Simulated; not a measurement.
# C6H4Sn: one molecule under many settings

How do the results and run time of C6H4Sn respond when the settings are drawn wide?

Computed with an electronic-structure code, Gaussian basis. Level: the settings change from run to run.

### Step 1. The molecule

The structure was relaxed beforehand with PBE0-D4 in a triple-zeta def2 set. Sn takes a core potential in def2 sets; no spin-orbit term is included.

SMILES `C#[C][SnH]([C]#C)[C]#C`, 11 atoms, charge 0, spin multiplicity 1.

Atoms are counted from 1 here; the program's logs count them from 0.

Bond lengths: C1–C2 1.205 Å, C1–H8 1.066 Å, C2–Sn3 2.071 Å, Sn3–C4 2.071 Å, Sn3–C6 2.071 Å, Sn3–H9 1.694 Å, C4–C5 1.205 Å, C5–H10 1.066 Å, C6–C7 1.205 Å, C7–H11 1.066 Å. Angles: C2–C1–H8 179.6°, C1–C2–Sn3 178.8°, C2–Sn3–C4 108.4°, C2–Sn3–C6 108.4°, C2–Sn3–H9 110.5°, C4–Sn3–C6 108.4°, C4–Sn3–H9 110.5°, C6–Sn3–H9 110.5°, Sn3–C4–C5 178.9°, C4–C5–H10 179.6°, Sn3–C6–C7 178.9°, C6–C7–H11 179.6°.

Coordinates:

| atom | x (Å) | y (Å) | z (Å) |
| --- | --- | --- | --- |
| C1 | 0.2289 | -2.8276 | 1.2633 |
| C2 | 0.1101 | -1.6526 | 1.0220 |
| Sn3 | -0.0972 | 0.3742 | 0.6488 |
| C4 | 1.6088 | 1.0382 | -0.3202 |
| C5 | 2.6048 | 1.4403 | -0.8671 |
| C6 | -1.7143 | 0.6441 | -0.6173 |
| C7 | -2.6649 | 0.8158 | -1.3381 |
| H8 | 0.3343 | -3.8683 | 1.4698 |
| H9 | -0.3275 | 1.2240 | 2.0959 |
| H10 | 3.4852 | 1.7912 | -1.3557 |
| H11 | -3.5028 | 0.9638 | -1.9807 |

### Step 2. MP2/ANO-RCC-VTZP

Set apart from the defaults: charge -1, multiplicity 2.

The input, in.yaml:

```yaml
crystal:
  periodic: [false, false, false]
  atoms:
    - {symbol: C, position_ang: [0.228851, -2.827552, 1.263271]}
    - {symbol: C, position_ang: [0.110056, -1.652624, 1.022043]}
    - {symbol: Sn, position_ang: [-0.097238, 0.374233, 0.648769]}
    - {symbol: C, position_ang: [1.608849, 1.038203, -0.320213]}
    - {symbol: C, position_ang: [2.604841, 1.440257, -0.867122]}
    - {symbol: C, position_ang: [-1.714294, 0.644067, -0.617253]}
    - {symbol: C, position_ang: [-2.664865, 0.815823, -1.338136]}
    - {symbol: H, position_ang: [0.334297, -3.868279, 1.469753]}
    - {symbol: H, position_ang: [-0.327481, 1.224002, 2.095866]}
    - {symbol: H, position_ang: [3.485178, 1.791192, -1.355707]}
    - {symbol: H, position_ang: [-3.502794, 0.963778, -1.980671]}
basis:
  gaussian: {orbitals: ANO-RCC-VTZP}
total_charge: -1
magnetization: {spin_polarized: true, initial_magnetization: 1}
hamiltonian: {xc: {name: HF}}
correlation: {method: mp2}
output: {forces: true}
```

Launch:

```sh
$ dft run in.yaml --threads 4 --pin off --events-out ev --progress --plain --max-ram 11315MiB
```

Standard output, cut to the lines that bear on the results:

```text
Functional definition: HF
  name "HF"
  cite "Fock, Z. Phys. 61, 126 (1930) doi:10.1007/BF01340294"
  parent pbe
[...]
1945 factors; integrals over basis functions are off by at most 1.0e-3 eV
[...]
mean field -174239.89399128 eV, -6403.1980001375 hartree, gradient 2.4e-6 eV, S^2 0.751158; 13 other end points of the search recorded, 0 dependent functions left out
24 core orbitals not correlated: weight in the atoms' cores, before any rotation towards them, 1.000 or more for the frozen orbitals, at most 0.000 for the correlated occupied ones
reference -174239.89399128 eV, -6403.1980001375 hartree; 22, 21 occupied and 258, 259 virtual orbitals, 1945 factors
second order -39.26504505 eV of doubles, -0.00000000 eV of singles
[...]
Total energy: -174279.15903633 eV, -6404.6409639282 hartree
Relativity: scalar
Atom 0 at     0.228851    -2.827552     1.263271 Å, force     0.179175    -1.820119     0.420268 eV/Å
Atom 1 at     0.110056    -1.652624     1.022043 Å, force    -0.169170     1.776644    -0.465525 eV/Å
Atom 2 at    -0.097238     0.374233     0.648769 Å, force    -0.026701     0.076252     0.141714 eV/Å
Atom 3 at     1.608849     1.038203    -0.320213 Å, force    -1.531787    -0.676292     0.757694 eV/Å
Atom 4 at     2.604841     1.440257    -0.867122 Å, force     1.556614     0.655133    -0.815084 eV/Å
Atom 5 at    -1.714294     0.644067    -0.617253 Å, force     1.493541    -0.319023     1.030146 eV/Å
Atom 6 at    -2.664865     0.815823    -1.338136 Å, force    -1.498429     0.294809    -1.089829 eV/Å
Atom 7 at     0.334297    -3.868279     1.469753 Å, force    -0.016744     0.164650    -0.032229 eV/Å
Atom 8 at    -0.327481     1.224002     2.095866 Å, force     0.020572    -0.073145    -0.126144 eV/Å
Atom 9 at     3.485178     1.791192    -1.355707 Å, force    -0.138782    -0.055002     0.076843 eV/Å
Atom 10 at    -3.502794     0.963778    -1.980671 Å, force     0.131710    -0.023907     0.102146 eV/Å
Dipole moment:     0.038261    -0.077370    -0.165766 e Å
```

It took 7.3 min on 4 threads of Arm Neoverse V1, shared host; peak memory 2.2 GiB.

Largest force 1.877 eV/Å, ⟨S²⟩ 0.751.

### Step 3. r2SCAN/def2-mTZVP

Set apart from the defaults: atoms shaken by 0.15 Å.

The input, in.yaml:

```yaml
crystal:
  periodic: [false, false, false]
  atoms:
    - {symbol: C, position_ang: [0.234161, -2.668871, 1.174441]}
    - {symbol: C, position_ang: [0.096186, -1.488073, 1.040521]}
    - {symbol: Sn, position_ang: [-0.243363, 0.308786, 0.593146]}
    - {symbol: C, position_ang: [1.774100, 0.915239, -0.462408]}
    - {symbol: C, position_ang: [2.566886, 1.627293, -0.854118]}
    - {symbol: C, position_ang: [-1.840070, 0.527462, -0.713751]}
    - {symbol: C, position_ang: [-2.364734, 0.908850, -1.023239]}
    - {symbol: H, position_ang: [0.350417, -3.578604, 1.269666]}
    - {symbol: H, position_ang: [-0.433542, 1.070779, 2.085195]}
    - {symbol: H, position_ang: [3.114159, 1.556850, -1.392170]}
    - {symbol: H, position_ang: [-3.643695, 0.820535, -1.810536]}
basis:
  gaussian: {orbitals: def2-mTZVP}
hamiltonian: {xc: {name: r2SCAN}}
```

The command is unchanged.

Standard output:

```text
Functional definition: r2SCAN
  name "r2SCAN"
  cite "Furness, Kaplan, Ning, Perdew & Sun, J. Phys. Chem. Lett. 11, 8208 (2020) doi:10.1021/acs.jpclett.0c02405"
  cite "Furness, Kaplan, Ning, Perdew & Sun, J. Phys. Chem. Lett. 11, 9248 (2020) doi:10.1021/acs.jpclett.0c03077"
  parent r2scan
  parameter k0 = 0.174
  parameter k1 = 0.065
  parameter a1 = 4.9479
  exchange = r2scan_x(k0 = k0, k1 = k1, a1 = a1)
  correlation = r2scan_c
1657 factors; their error is unknown
mean field evaluation 1: about -12023.7269 eV, gradient 1.4e2 eV
mean field evaluation 2: about -11820.8957 eV, gradient 2.5e2 eV
mean field evaluation 4: about -12004.1822 eV, gradient 1.0e2 eV
mean field evaluation 8: about -12066.7317 eV, gradient 3.1e-1 eV
mean field -12066.73188815 eV, -443.4442177647 hartree, gradient 1.2e-5 eV, S^2 0.000000; 0 other end points of the search recorded, 0 dependent functions left out
reference -12066.73190462 eV, -443.4442183703 hartree; 31, 31 occupied and 131, 131 virtual orbitals, 1657 factors
Total energy: -12066.73190462 eV, -443.4442183703 hartree
```

It took 3.8 s on 4 threads of Arm Neoverse V1, shared host; peak memory 0.26 GiB.

### Step 4. PBE-QIDH/def2-TZVPP

This run has unrestricted orbitals, a grid of angular degree 47.

The input, in.yaml:

```yaml
crystal:
  periodic: [false, false, false]
  atoms:
    - {symbol: C, position_ang: [0.228851, -2.827552, 1.263271]}
    - {symbol: C, position_ang: [0.110056, -1.652624, 1.022043]}
    - {symbol: Sn, position_ang: [-0.097238, 0.374233, 0.648769]}
    - {symbol: C, position_ang: [1.608849, 1.038203, -0.320213]}
    - {symbol: C, position_ang: [2.604841, 1.440257, -0.867122]}
    - {symbol: C, position_ang: [-1.714294, 0.644067, -0.617253]}
    - {symbol: C, position_ang: [-2.664865, 0.815823, -1.338136]}
    - {symbol: H, position_ang: [0.334297, -3.868279, 1.469753]}
    - {symbol: H, position_ang: [-0.327481, 1.224002, 2.095866]}
    - {symbol: H, position_ang: [3.485178, 1.791192, -1.355707]}
    - {symbol: H, position_ang: [-3.502794, 0.963778, -1.980671]}
basis:
  gaussian: {orbitals: def2-TZVPP, final_grid: {core_spheres: 20, valence_spheres: 16, degree: 47}}
magnetization: {spin_polarized: true, initial_magnetization: 0}
hamiltonian: {xc: {name: PBE-QIDH}}
```

Same command.

Standard output, cut to the lines that bear on the results:

```text
Functional definition: PBE-QIDH
  name "PBE-QIDH"
  cite "Brémond, Sancho-García, Pérez-Jiménez & Adamo, J. Chem. Phys. 141, 031101 (2014) doi:10.1063/1.4890314"
  cite "Perdew, Burke & Ernzerhof, Phys. Rev. Lett. 77, 3865 (1996) doi:10.1103/PhysRevLett.77.3865"
[...]
1937 factors; integrals over basis functions are off by at most 9.3e-4 eV
[...]
mean field -12088.02279807 eV, -444.2266442729 hartree, gradient 2.2e-6 eV, S^2 0.000000; 0 other end points of the search recorded, 0 dependent functions left out
10 core orbitals not correlated: weight in the atoms' cores, before any rotation towards them, 1.000 or more for the frozen orbitals, at most 0.000 for the correlated occupied ones
reference -12088.02281381 eV, -444.2266448513 hartree; 21, 21 occupied and 261, 261 virtual orbitals, 1937 factors
second order -37.59278907 eV of doubles, -0.00000000 eV of singles
Total energy: -12100.55374350 eV, -444.6871480236 hartree
```

It took 18 s on 4 threads of Arm Neoverse V1, shared host; peak memory 1.2 GiB.

⟨S²⟩ 0.000.

### Step 5. LC-wPBE/def2-SVPD

This run has multiplicity 3, a point charge of -1.00 e beside it, the search for lower states set to full.

Edit in.yaml of step 4 so:

```diff
@@ -15,4 +15,6 @@
 basis:
-  gaussian: {orbitals: def2-TZVPP, final_grid: {core_spheres: 20, valence_spheres: 16, degree: 47}}
-magnetization: {spin_polarized: true, initial_magnetization: 0}
-hamiltonian: {xc: {name: PBE-QIDH}}
+  gaussian: {orbitals: def2-SVPD, point_charges: [{charge: -1.00, position_ang: [6.775, -0.413, -0.633]}]}
+magnetization: {spin_polarized: true, initial_magnetization: 2}
+hamiltonian: {xc: {name: LC-wPBE}}
+scf: {lower_state_search: full}
+output: {forces: true}
```

The command is unchanged.

Standard output, cut to the lines that bear on the results:

```text
Functional definition: LC-wPBE
  name "LC-wPBE"
  cite "Vydrov & Scuseria, J. Chem. Phys. 125, 234109 (2006) doi:10.1063/1.2409292"
  cite "Heyd & Scuseria, J. Chem. Phys. 120, 7274 (2004) doi:10.1063/1.1668634"
  cite "Ernzerhof & Perdew, J. Chem. Phys. 109, 3313 (1998) doi:10.1063/1.476928"
  cite "Perdew, Burke & Ernzerhof, Phys. Rev. Lett. 77, 3865 (1996) doi:10.1103/PhysRevLett.77.3865"
  parent pbe
[...]
1623 factors; their error is unknown
750 factors; integrals over basis functions are off by at most 3.6e-5 eV
[...]
mean field -12098.14373800 eV, -444.5985819551 hartree, gradient 2.6e-6 eV, S^2 2.007902; 18 other end points of the search recorded, 0 dependent functions left out
[...]
reference -12098.14373801 eV, -444.5985819555 hartree; 32, 30 occupied and 152, 154 virtual orbitals, 1623 factors
Total energy: -12098.14373801 eV, -444.5985819555 hartree
[...]
Atom 1 at     0.110056    -1.652624     1.022043 Å, force    -0.307030     0.157303    -0.030623 eV/Å
Atom 2 at    -0.097238     0.374233     0.648769 Å, force     0.979109     0.487951    -0.095163 eV/Å
Atom 3 at     1.608849     1.038203    -0.320213 Å, force   -10.341720    -4.063307     5.847887 eV/Å
Atom 4 at     2.604841     1.440257    -0.867122 Å, force     9.638140     4.007099    -5.463397 eV/Å
Atom 5 at    -1.714294     0.644067    -0.617253 Å, force     0.008097    -0.196038     0.187564 eV/Å
Atom 6 at    -2.664865     0.815823    -1.338136 Å, force    -0.150722     0.044998    -0.122116 eV/Å
Atom 7 at     0.334297    -3.868279     1.469753 Å, force     0.090947    -0.357638     0.065963 eV/Å
Atom 8 at    -0.327481     1.224002     2.095866 Å, force    -0.009439    -0.051391    -0.074362 eV/Å
Atom 9 at     3.485178     1.791192    -1.355707 Å, force     0.427851    -0.034717    -0.083180 eV/Å
Atom 10 at    -3.502794     0.963778    -1.980671 Å, force    -0.276312     0.062509    -0.232512 eV/Å
Dipole moment:     0.477536     0.061071    -0.104237 e Å
```

Run time: 2.7 min. Hardware: 4 threads of Arm Neoverse V1, shared host; peak memory 1 GiB.

Largest force 12.556 eV/Å, dipole 2.37 D, ⟨S²⟩ 2.008.

### Step 6. B3LYP/def2-mTZVP

Edit in.yaml of step 5 so:

```diff
@@ -15,6 +15,4 @@
 basis:
-  gaussian: {orbitals: def2-SVPD, point_charges: [{charge: -1.00, position_ang: [6.775, -0.413, -0.633]}]}
-magnetization: {spin_polarized: true, initial_magnetization: 2}
-hamiltonian: {xc: {name: LC-wPBE}}
-scf: {lower_state_search: full}
+  gaussian: {orbitals: def2-mTZVP}
+hamiltonian: {xc: {name: B3LYP}}
 output: {forces: true}
```

Same command.

Standard output, cut to the lines that bear on the results:

```text
Functional definition: B3LYP
  name "B3LYP"
  cite "Stephens, Devlin, Chabalowski & Frisch, J. Phys. Chem. 98, 11623 (1994) doi:10.1021/j100096a001"
  cite "Becke, Phys. Rev. A 38, 3098 (1988) doi:10.1103/PhysRevA.38.3098"
  cite "Lee, Yang & Parr, Phys. Rev. B 37, 785 (1988) doi:10.1103/PhysRevB.37.785"
  cite "Vosko, Wilk & Nusair, Can. J. Phys. 58, 1200 (1980) doi:10.1139/p80-159"
[...]
1628 factors; integrals over basis functions are off by at most 8.4e-4 eV
[...]
mean field -12116.18065675 eV, -445.2614264933 hartree, gradient 1.1e-5 eV, S^2 0.000000; 0 other end points of the search recorded, 0 dependent functions left out
[...]
reference -12116.18099655 eV, -445.2614389808 hartree; 31, 31 occupied and 131, 131 virtual orbitals, 1628 factors
Total energy: -12116.18099655 eV, -445.2614389808 hartree
Atom 0 at     0.228851    -2.827552     1.263271 Å, force     0.016082    -0.180256     0.049132 eV/Å
Atom 1 at     0.110056    -1.652624     1.022043 Å, force     0.027712    -0.267849     0.053506 eV/Å
Atom 2 at    -0.097238     0.374233     0.648769 Å, force    -0.033312     0.122014     0.208281 eV/Å
Atom 3 at     1.608849     1.038203    -0.320213 Å, force     0.226149     0.090796    -0.125991 eV/Å
Atom 4 at     2.604841     1.440257    -0.867122 Å, force     0.157130     0.069795    -0.074816 eV/Å
Atom 5 at    -1.714294     0.644067    -0.617253 Å, force    -0.215730     0.038223    -0.165271 eV/Å
Atom 6 at    -2.664865     0.815823    -1.338136 Å, force    -0.152653     0.033971    -0.103480 eV/Å
Atom 7 at     0.334297    -3.868279     1.469753 Å, force    -0.005491     0.061886    -0.017113 eV/Å
Atom 8 at    -0.327481     1.224002     2.095866 Å, force    -0.018158     0.067439     0.114520 eV/Å
Atom 9 at     3.485178     1.791192    -1.355707 Å, force    -0.054050    -0.023970     0.025564 eV/Å
Atom 10 at    -3.502794     0.963778    -1.980671 Å, force     0.052319    -0.012049     0.035668 eV/Å
Dipole moment:     0.000192     0.000277    -0.000028 e Å
```

Run time: 3.5 s. Hardware: 4 threads of Arm Neoverse V1, shared host; peak memory 0.43 GiB.

Largest force 0.275 eV/Å, dipole 0.00 D.

(Continued in part 2 of 2.)
